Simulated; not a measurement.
# BGe₂H (singlet): PBE, r2SCAN, PBE0, B3LYP, wB97M-V, B2PLYP over vertical spin and charge gaps and displaced geometries, cc-pVDZ

Aim: run BGe₂H (singlet) with these functionals over vertical spin and charge gaps and displaced geometries, and hold them against the top wave-function level at the same points.

Method: cc-pVDZ, all electrons in the functionals, frozen cores in the correlation of double hybrids and RPA; program: unnamed code, Gaussian basis.

Plan: PBE, r2SCAN, PBE0, B3LYP, wB97M-V, B2PLYP, at charge 0, singlet; charge 0, triplet; charge 1, doublet; displaced geometry v1; displaced geometry v2.

24 further runs of the same task are left out: 13 that didn't finish, 11 set aside as unsound or not needed. Runs told in other sessions of the task aren't counted.

### Step 1. What is computed

The geometry is a PBE0/def2-TZVP stationary point (not a proven minimum). No spin-orbit coupling is included. The filled d shell of Ge may be among the frozen orbitals whatever the setting's name suggests.

4 atoms, charge 0, spin multiplicity 1.

Atoms are counted from 1 here; the program's logs count them from 0.

Bond lengths: Ge1–B2 1.931 Å, B2–Ge3 1.931 Å, B2–H4 1.201 Å. Angles: Ge1–B2–Ge3 109.9°, Ge1–B2–H4 125.0°, Ge3–B2–H4 125.0°.

No dispersion term is added; wB97M-V holds VV10 nonlocal correlation. B3LYP takes the VWN-RPA correlation.

The geometry shown and the zero of energy belong to the point charge 0, singlet. The yardstick, UCCSD(T), and other wave-function levels (R restricted, U unrestricted, valence and pair active spaces) come from earlier runs.

### Step 2. PBE, charge 0, singlet

The input, in.yaml:

```yaml
crystal:
  periodic: [false, false, false]
  atoms:
    - {symbol: Ge, position_ang: [0.000000, -0.091093, 1.580819]}
    - {symbol: B, position_ang: [0.000000, 1.017297, 0.000000]}
    - {symbol: Ge, position_ang: [0.000000, -0.091093, -1.580819]}
    - {symbol: H, position_ang: [0.000000, 2.218380, 0.000000]}
basis:
  gaussian: {orbitals: cc-pVDZ}
magnetization: {spin_polarized: true, initial_magnetization: 0}
hamiltonian: {xc: {name: PBE}}
output: {orbitals: {seedname: orbitals}}
```

Command:

```sh
dft run in.yaml --threads 1 --pin off --events-out ev --progress --plain --max-ram 2393MiB
```

Standard output, shortened:

```text
Functional definition: PBE
  name "PBE"
  cite "Perdew, Burke & Ernzerhof, Phys. Rev. Lett. 77, 3865 (1996) doi:10.1103/PhysRevLett.77.3865"
  parent pbe
[...]
962 factors; their error is unknown
[...]
mean field -113706.82395494 eV, -4178.6487070905 hartree, gradient 6.5e-6 eV, S^2 0.000000; 15 other end points of the search recorded, 0 dependent functions left out
reference -113706.82398338 eV, -4178.6487081358 hartree; 35, 35 occupied and 38, 38 virtual orbitals, 962 factors
Total energy: -113706.82398338 eV, -4178.6487081358 hartree
```

It took 24 s on 1 thread of Arm Neoverse V1, shared host.

From the report: ⟨S²⟩ of the determinant 0.000 (pure singlet: 0.00).

### Step 3. PBE, charge 0, triplet

in.yaml, as its differences from that of step 2:

```diff
@@ -9,3 +9,3 @@
   gaussian: {orbitals: cc-pVDZ}
-magnetization: {spin_polarized: true, initial_magnetization: 0}
+magnetization: {spin_polarized: true, initial_magnetization: 2}
 hamiltonian: {xc: {name: PBE}}
```

Same command.

Standard output, shortened:

```text
Functional definition: PBE
  name "PBE"
  cite "Perdew, Burke & Ernzerhof, Phys. Rev. Lett. 77, 3865 (1996) doi:10.1103/PhysRevLett.77.3865"
  parent pbe
[...]
962 factors; their error is unknown
[...]
mean field -113706.17953200 eV, -4178.6250249845 hartree, gradient 6.2e-6 eV, S^2 2.002957; 14 other end points of the search recorded, 0 dependent functions left out
reference -113706.17956118 eV, -4178.6250260568 hartree; 36, 34 occupied and 37, 39 virtual orbitals, 962 factors
Total energy: -113706.17956118 eV, -4178.6250260568 hartree
```

It took 27 s on 1 thread of Arm Neoverse V1, shared host.

From the report: ⟨S²⟩ of the determinant 2.003 (pure triplet: 2.00).

From charge 0, singlet: +62.2 kJ/mol.

### Step 4. PBE, charge 1, doublet

in.yaml, as its differences from that of step 3:

```diff
@@ -9,3 +9,4 @@
   gaussian: {orbitals: cc-pVDZ}
-magnetization: {spin_polarized: true, initial_magnetization: 2}
+total_charge: 1
+magnetization: {spin_polarized: true, initial_magnetization: 1}
 hamiltonian: {xc: {name: PBE}}
```

Launched as before.

Standard output, shortened:

```text
Functional definition: PBE
  name "PBE"
  cite "Perdew, Burke & Ernzerhof, Phys. Rev. Lett. 77, 3865 (1996) doi:10.1103/PhysRevLett.77.3865"
  parent pbe
[...]
962 factors; their error is unknown
[...]
mean field -113698.93115268 eV, -4178.3586519573 hartree, gradient 1.9e-6 eV, S^2 0.762874; 16 other end points of the search recorded, 0 dependent functions left out
reference -113698.93118356 eV, -4178.3586530922 hartree; 35, 34 occupied and 38, 39 virtual orbitals, 962 factors
Total energy: -113698.93118356 eV, -4178.3586530922 hartree
```

Wall time 28 s (1 thread of Arm Neoverse V1, shared host).

From the report: ⟨S²⟩ of the determinant 0.763 (pure doublet: 0.75).

From charge 0, singlet: +761.5 kJ/mol.

### Step 5. PBE, displaced geometry v1

The input, in.yaml:

```yaml
crystal:
  periodic: [false, false, false]
  atoms:
    - {symbol: Ge, position_ang: [-0.021378, -0.109816, 1.606601]}
    - {symbol: B, position_ang: [-0.022211, 0.982431, 0.014629]}
    - {symbol: Ge, position_ang: [0.025753, -0.066649, -1.608803]}
    - {symbol: H, position_ang: [-0.077024, 2.180010, 0.001818]}
basis:
  gaussian: {orbitals: cc-pVDZ}
magnetization: {spin_polarized: true, initial_magnetization: 0}
hamiltonian: {xc: {name: PBE}}
output: {orbitals: {seedname: orbitals}}
```

Same command.

Standard output, shortened:

```text
Functional definition: PBE
  name "PBE"
  cite "Perdew, Burke & Ernzerhof, Phys. Rev. Lett. 77, 3865 (1996) doi:10.1103/PhysRevLett.77.3865"
  parent pbe
[...]
962 factors; their error is unknown
[...]
mean field -113706.83014814 eV, -4178.6489346864 hartree, gradient 1.0e-5 eV, S^2 0.000000; 5 other end points of the search recorded, 0 dependent functions left out
reference -113706.83017662 eV, -4178.6489357333 hartree; 35, 35 occupied and 38, 38 virtual orbitals, 962 factors
Total energy: -113706.83017662 eV, -4178.6489357333 hartree
```

It took 7.5 s on 1 thread of Arm Neoverse V1, shared host.

From the report: ⟨S²⟩ of the determinant 0.000 (pure singlet: 0.00).

From charge 0, singlet: -0.6 kJ/mol.

### Step 6. PBE, displaced geometry v2

The input, in.yaml:

```yaml
crystal:
  periodic: [false, false, false]
  atoms:
    - {symbol: Ge, position_ang: [0.052186, -0.080040, 1.578304]}
    - {symbol: B, position_ang: [-0.112688, 1.036724, 0.009079]}
    - {symbol: Ge, position_ang: [-0.036068, -0.104090, -1.579920]}
    - {symbol: H, position_ang: [0.047041, 2.150113, 0.019113]}
basis:
  gaussian: {orbitals: cc-pVDZ}
magnetization: {spin_polarized: true, initial_magnetization: 0}
hamiltonian: {xc: {name: PBE}}
output: {orbitals: {seedname: orbitals}}
```

Same command.

Standard output, shortened:

```text
Functional definition: PBE
  name "PBE"
  cite "Perdew, Burke & Ernzerhof, Phys. Rev. Lett. 77, 3865 (1996) doi:10.1103/PhysRevLett.77.3865"
  parent pbe
[...]
962 factors; their error is unknown
[...]
mean field -113706.70991816 eV, -4178.6445163163 hartree, gradient 2.9e-6 eV, S^2 0.000000; 6 other end points of the search recorded, 0 dependent functions left out
reference -113706.70994637 eV, -4178.6445173531 hartree; 35, 35 occupied and 38, 38 virtual orbitals, 962 factors
Total energy: -113706.70994637 eV, -4178.6445173531 hartree
```

It took 8 s on 1 thread of Arm Neoverse V1, shared host.

From the report: ⟨S²⟩ of the determinant 0.000 (pure singlet: 0.00).

From charge 0, singlet: +11.0 kJ/mol.

### Step 7. r2SCAN, charge 0, singlet

The input, in.yaml:

```yaml
crystal:
  periodic: [false, false, false]
  atoms:
    - {symbol: Ge, position_ang: [0.000000, -0.091093, 1.580819]}
    - {symbol: B, position_ang: [0.000000, 1.017297, 0.000000]}
    - {symbol: Ge, position_ang: [0.000000, -0.091093, -1.580819]}
    - {symbol: H, position_ang: [0.000000, 2.218380, 0.000000]}
basis:
  gaussian: {orbitals: cc-pVDZ}
magnetization: {spin_polarized: true, initial_magnetization: 0}
hamiltonian: {xc: {name: r2SCAN}}
```

The command is unchanged.

Standard output, shortened:

```text
Functional definition: r2SCAN
  name "r2SCAN"
  cite "Furness, Kaplan, Ning, Perdew & Sun, J. Phys. Chem. Lett. 11, 8208 (2020) doi:10.1021/acs.jpclett.0c02405"
  cite "Furness, Kaplan, Ning, Perdew & Sun, J. Phys. Chem. Lett. 11, 9248 (2020) doi:10.1021/acs.jpclett.0c03077"
  parent r2scan
[...]
962 factors; their error is unknown
[...]
mean field -113723.62001492 eV, -4179.2659509100 hartree, gradient 3.3e-6 eV, S^2 0.241404; 17 other end points of the search recorded, 0 dependent functions left out
reference -113723.62002505 eV, -4179.2659512822 hartree; 35, 35 occupied and 38, 38 virtual orbitals, 962 factors
Total energy: -113723.62002505 eV, -4179.2659512822 hartree
```

It took 84 s on 1 thread of Arm Neoverse V1, shared host.

From the report: ⟨S²⟩ of the determinant 0.241 (pure singlet: 0.00).

### Step 8. r2SCAN, charge 0, triplet

in.yaml, as its differences from that of step 7:

```diff
@@ -9,3 +9,3 @@
   gaussian: {orbitals: cc-pVDZ}
-magnetization: {spin_polarized: true, initial_magnetization: 0}
+magnetization: {spin_polarized: true, initial_magnetization: 2}
 hamiltonian: {xc: {name: r2SCAN}}
```

Same command.

Standard output, shortened:

```text
Functional definition: r2SCAN
  name "r2SCAN"
  cite "Furness, Kaplan, Ning, Perdew & Sun, J. Phys. Chem. Lett. 11, 8208 (2020) doi:10.1021/acs.jpclett.0c02405"
  cite "Furness, Kaplan, Ning, Perdew & Sun, J. Phys. Chem. Lett. 11, 9248 (2020) doi:10.1021/acs.jpclett.0c03077"
  parent r2scan
[...]
962 factors; their error is unknown
[...]
mean field -113723.08987669 eV, -4179.2464686893 hartree, gradient 3.2e-6 eV, S^2 2.007295; 14 other end points of the search recorded, 0 dependent functions left out
reference -113723.08988697 eV, -4179.2464690671 hartree; 36, 34 occupied and 37, 39 virtual orbitals, 962 factors
Total energy: -113723.08988697 eV, -4179.2464690671 hartree
```

It took 77 s on 1 thread of Arm Neoverse V1, shared host.

From the report: ⟨S²⟩ of the determinant 2.007 (pure triplet: 2.00).

From charge 0, singlet: +51.2 kJ/mol.

### Step 9. r2SCAN, charge 1, doublet

in.yaml, as its differences from that of step 8:

```diff
@@ -9,3 +9,5 @@
   gaussian: {orbitals: cc-pVDZ}
-magnetization: {spin_polarized: true, initial_magnetization: 2}
+total_charge: 1
+magnetization: {spin_polarized: true, initial_magnetization: 1}
 hamiltonian: {xc: {name: r2SCAN}}
+output: {forces: true}
```

Launched as before.

Standard output:

```text
Functional definition: r2SCAN
  name "r2SCAN"
  cite "Furness, Kaplan, Ning, Perdew & Sun, J. Phys. Chem. Lett. 11, 8208 (2020) doi:10.1021/acs.jpclett.0c02405"
  cite "Furness, Kaplan, Ning, Perdew & Sun, J. Phys. Chem. Lett. 11, 9248 (2020) doi:10.1021/acs.jpclett.0c03077"
  parent r2scan
  parameter k0 = 0.174
  parameter k1 = 0.065
  parameter a1 = 4.9479
  exchange = r2scan_x(k0 = k0, k1 = k1, a1 = a1)
  correlation = r2scan_c
962 factors; their error is unknown
mean field evaluation 1: about -113700.1543 eV, gradient 4.6e1 eV
mean field evaluation 2: about -113643.3068 eV, gradient 6.9e1 eV
mean field evaluation 4: about -113715.1794 eV, gradient 7.3e0 eV
mean field evaluation 8: about -113715.6705 eV, gradient 1.9e-1 eV
mean field evaluation 16: about -113715.6539 eV, gradient 1.0e-3 eV
mean field evaluation 32: about -113714.4174 eV, gradient 5.6e0 eV
mean field evaluation 64: about -113715.5547 eV, gradient 3.3e-1 eV
mean field evaluation 96: about -113714.6852 eV, gradient 7.3e-1 eV
mean field evaluation 128: about -113715.6485 eV, gradient 3.2e-1 eV
mean field evaluation 160: about -113714.5924 eV, gradient 7.0e-3 eV
mean field -113715.65391473 eV, -4178.9732021277 hartree, gradient 1.8e-9 eV, S^2 0.799917; 17 other end points of the search recorded, 0 dependent functions left out
the calculation of the forces begins
reference -113715.65392562 eV, -4178.9732025278 hartree; 35, 34 occupied and 38, 39 virtual orbitals, 962 factors
Total energy: -113715.65392562 eV, -4178.9732025278 hartree
Atom 0 at     0.000000    -0.091093     1.580819 Å, force    -0.000000    -0.295767     0.319284 eV/Å
Atom 1 at     0.000000     1.017297     0.000000 Å, force     0.000000     0.400388    -0.000000 eV/Å
Atom 2 at     0.000000    -0.091093    -1.580819 Å, force    -0.000000    -0.295767    -0.319284 eV/Å
Atom 3 at     0.000000     2.218380     0.000000 Å, force    -0.000000     0.191145     0.000000 eV/Å
Dipole moment:     0.000000    -0.102035     0.000000 e Å
```

Wall time 2.1 min (1 thread of Arm Neoverse V1, shared host).

From the report: ⟨S²⟩ of the determinant 0.800 (pure doublet: 0.75).

From charge 0, singlet: +768.6 kJ/mol.

### Step 10. r2SCAN, displaced geometry v1

The input, in.yaml:

```yaml
crystal:
  periodic: [false, false, false]
  atoms:
    - {symbol: Ge, position_ang: [-0.021378, -0.109816, 1.606601]}
    - {symbol: B, position_ang: [-0.022211, 0.982431, 0.014629]}
    - {symbol: Ge, position_ang: [0.025753, -0.066649, -1.608803]}
    - {symbol: H, position_ang: [-0.077024, 2.180010, 0.001818]}
basis:
  gaussian: {orbitals: cc-pVDZ}
magnetization: {spin_polarized: true, initial_magnetization: 0}
hamiltonian: {xc: {name: r2SCAN}}
```

Same command.

Standard output, shortened:

```text
Functional definition: r2SCAN
  name "r2SCAN"
  cite "Furness, Kaplan, Ning, Perdew & Sun, J. Phys. Chem. Lett. 11, 8208 (2020) doi:10.1021/acs.jpclett.0c02405"
  cite "Furness, Kaplan, Ning, Perdew & Sun, J. Phys. Chem. Lett. 11, 9248 (2020) doi:10.1021/acs.jpclett.0c03077"
  parent r2scan
[...]
962 factors; their error is unknown
[...]
mean field -113723.61341612 eV, -4179.2657084087 hartree, gradient 8.7e-6 eV, S^2 0.128145; 11 other end points of the search recorded, 0 dependent functions left out
reference -113723.61342625 eV, -4179.2657087808 hartree; 35, 35 occupied and 38, 38 virtual orbitals, 962 factors
Total energy: -113723.61342625 eV, -4179.2657087808 hartree
```

It took 44 s on 1 thread of Arm Neoverse V1, shared host.

From the report: ⟨S²⟩ of the determinant 0.128 (pure singlet: 0.00).

From charge 0, singlet: +0.6 kJ/mol.

### Step 11. r2SCAN, displaced geometry v2

The input, in.yaml:

```yaml
crystal:
  periodic: [false, false, false]
  atoms:
    - {symbol: Ge, position_ang: [0.052186, -0.080040, 1.578304]}
    - {symbol: B, position_ang: [-0.112688, 1.036724, 0.009079]}
    - {symbol: Ge, position_ang: [-0.036068, -0.104090, -1.579920]}
    - {symbol: H, position_ang: [0.047041, 2.150113, 0.019113]}
basis:
  gaussian: {orbitals: cc-pVDZ}
magnetization: {spin_polarized: true, initial_magnetization: 0}
hamiltonian: {xc: {name: r2SCAN}}
```

Launched as before.

Standard output, shortened:

```text
Functional definition: r2SCAN
  name "r2SCAN"
  cite "Furness, Kaplan, Ning, Perdew & Sun, J. Phys. Chem. Lett. 11, 8208 (2020) doi:10.1021/acs.jpclett.0c02405"
  cite "Furness, Kaplan, Ning, Perdew & Sun, J. Phys. Chem. Lett. 11, 9248 (2020) doi:10.1021/acs.jpclett.0c03077"
  parent r2scan
[...]
962 factors; their error is unknown
[...]
mean field -113723.51584315 eV, -4179.2621226681 hartree, gradient 1.5e-5 eV, S^2 0.278727; 11 other end points of the search recorded, 0 dependent functions left out
reference -113723.51585321 eV, -4179.2621230378 hartree; 35, 35 occupied and 38, 38 virtual orbitals, 962 factors
Total energy: -113723.51585321 eV, -4179.2621230378 hartree
```

Run time: 43 s. Hardware: 1 thread of Arm Neoverse V1, shared host.

From the report: ⟨S²⟩ of the determinant 0.279 (pure singlet: 0.00).

From charge 0, singlet: +10.1 kJ/mol.

### Step 12. PBE0, charge 0, singlet

The input, in.yaml:

```yaml
crystal:
  periodic: [false, false, false]
  atoms:
    - {symbol: Ge, position_ang: [0.000000, -0.091093, 1.580819]}
    - {symbol: B, position_ang: [0.000000, 1.017297, 0.000000]}
    - {symbol: Ge, position_ang: [0.000000, -0.091093, -1.580819]}
    - {symbol: H, position_ang: [0.000000, 2.218380, 0.000000]}
basis:
  gaussian: {orbitals: cc-pVDZ}
magnetization: {spin_polarized: true, initial_magnetization: 0}
hamiltonian: {xc: {name: PBE0}}
output: {orbitals: {seedname: orbitals}}
```

The command is unchanged.

Standard output, shortened:

```text
Functional definition: PBE0
  name "PBE0"
  cite "Adamo & Barone, J. Chem. Phys. 110, 6158 (1999) doi:10.1063/1.478522"
  cite "Perdew, Burke & Ernzerhof, Phys. Rev. Lett. 77, 3865 (1996) doi:10.1103/PhysRevLett.77.3865"
  parent pbe
[...]
833 factors; integrals over basis functions are off by at most 1.3e-3 eV
[...]
mean field -113709.55101844 eV, -4178.7489248258 hartree, gradient 6.0e-6 eV, S^2 0.000000; 3 other end points of the search recorded, 0 dependent functions left out
reference -113709.55103994 eV, -4178.7489256158 hartree; 35, 35 occupied and 38, 38 virtual orbitals, 833 factors
Total energy: -113709.55103994 eV, -4178.7489256158 hartree
```

It took 12 s on 1 thread of Arm Neoverse V1, shared host; peak memory 0.26 GiB.

From the report: ⟨S²⟩ of the determinant 0.000 (pure singlet: 0.00).

### Step 13. PBE0, charge 0, triplet

in.yaml, as its differences from that of step 12:

```diff
@@ -9,3 +9,3 @@
   gaussian: {orbitals: cc-pVDZ}
-magnetization: {spin_polarized: true, initial_magnetization: 0}
+magnetization: {spin_polarized: true, initial_magnetization: 2}
 hamiltonian: {xc: {name: PBE0}}
```

The command is unchanged.

Standard output, shortened:

```text
Functional definition: PBE0
  name "PBE0"
  cite "Adamo & Barone, J. Chem. Phys. 110, 6158 (1999) doi:10.1063/1.478522"
  cite "Perdew, Burke & Ernzerhof, Phys. Rev. Lett. 77, 3865 (1996) doi:10.1103/PhysRevLett.77.3865"
  parent pbe
[...]
833 factors; integrals over basis functions are off by at most 1.3e-3 eV
[...]
mean field -113708.87668393 eV, -4178.7241434897 hartree, gradient 2.0e-6 eV, S^2 2.005121; 3 other end points of the search recorded, 0 dependent functions left out
reference -113708.87670587 eV, -4178.7241442957 hartree; 36, 34 occupied and 37, 39 virtual orbitals, 833 factors
Total energy: -113708.87670587 eV, -4178.7241442957 hartree
```

Wall time 13 s (1 thread of Arm Neoverse V1, shared host); peak memory 0.26 GiB.

From the report: ⟨S²⟩ of the determinant 2.005 (pure triplet: 2.00).

From charge 0, singlet: +65.1 kJ/mol.

(Part 1 of 3 ends here.)
